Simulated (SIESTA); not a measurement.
# ZrB in SIESTA: the effect of functional

Crystal: ZrB.

```xyz
2
Lattice="0.0000 2.3250 2.3250 2.3250 0.0000 2.3250 2.3250 2.3250 0.0000" Properties=species:S:1:pos:R:3 pbc="T T T"
Zr    0.0000    0.0000    0.0000
B     2.3250    2.3250    2.3250
```

Alike in all runs:

| Item | Value |
| --- | --- |
| Program | SIESTA 5.4.2 |
| Task | band structure |
| Basis | DZP (energy shift 0.003 Ry; two zetas on semicore shells) |
| Grid cutoff | 800 Ry |
| Energy shift | 0.003 Ry |
| k mesh | 10 × 10 × 10 |
| Occupations | fermi-dirac, width 0.05 eV |
| Spin | no spin polarisation |

```tsv
functional	potentials or basis	pressure (GPa)
LDA	PseudoDojo 0.4 standard (LDA files)	26.3
PBEsol	PseudoDojo 0.4 standard (PBEsol files)	30.4
AM05	PseudoDojo 0.4 standard (PBEsol files)	29.5
WC	PseudoDojo 0.4 standard (PBEsol files)	31.3
PBE	PseudoDojo 0.4 standard (PBE files)	35.7
PW91	PseudoDojo 0.4 standard (PBE files)	36.0
revPBE	PseudoDojo 0.4 standard (PBE files)	?
RPBE	PseudoDojo 0.4 standard (PBE files)	37.9
BLYP	PseudoDojo 0.4 standard (PBE files)	43.9
```

Q: What does the run with functional revPBE give?

A: Pressure 37.3 GPa.

Caveats: the basis of atomic orbitals isn't converged, which shifts pressures, moduli and gaps; the pressure on the cell as given is tens of GPa (some runs); the potentials were made for another functional, which shifts forces and pressure (some runs).

Timing: 9 timed runs behind this (inputs of 2 atoms) needed 68 to 73 s of wall time each (median 72 s), on one thread of Arm Neoverse V2. Among them: BLYP band structure, 68 s; WC band structure, 70 s; AM05 band structure, 71 s; PBEsol band structure, 72 s; PBE band structure, 72 s; RPBE band structure, 73 s. The times give a sense of scale, and aren't a controlled comparison. The hosts were shared, so the times are rough.
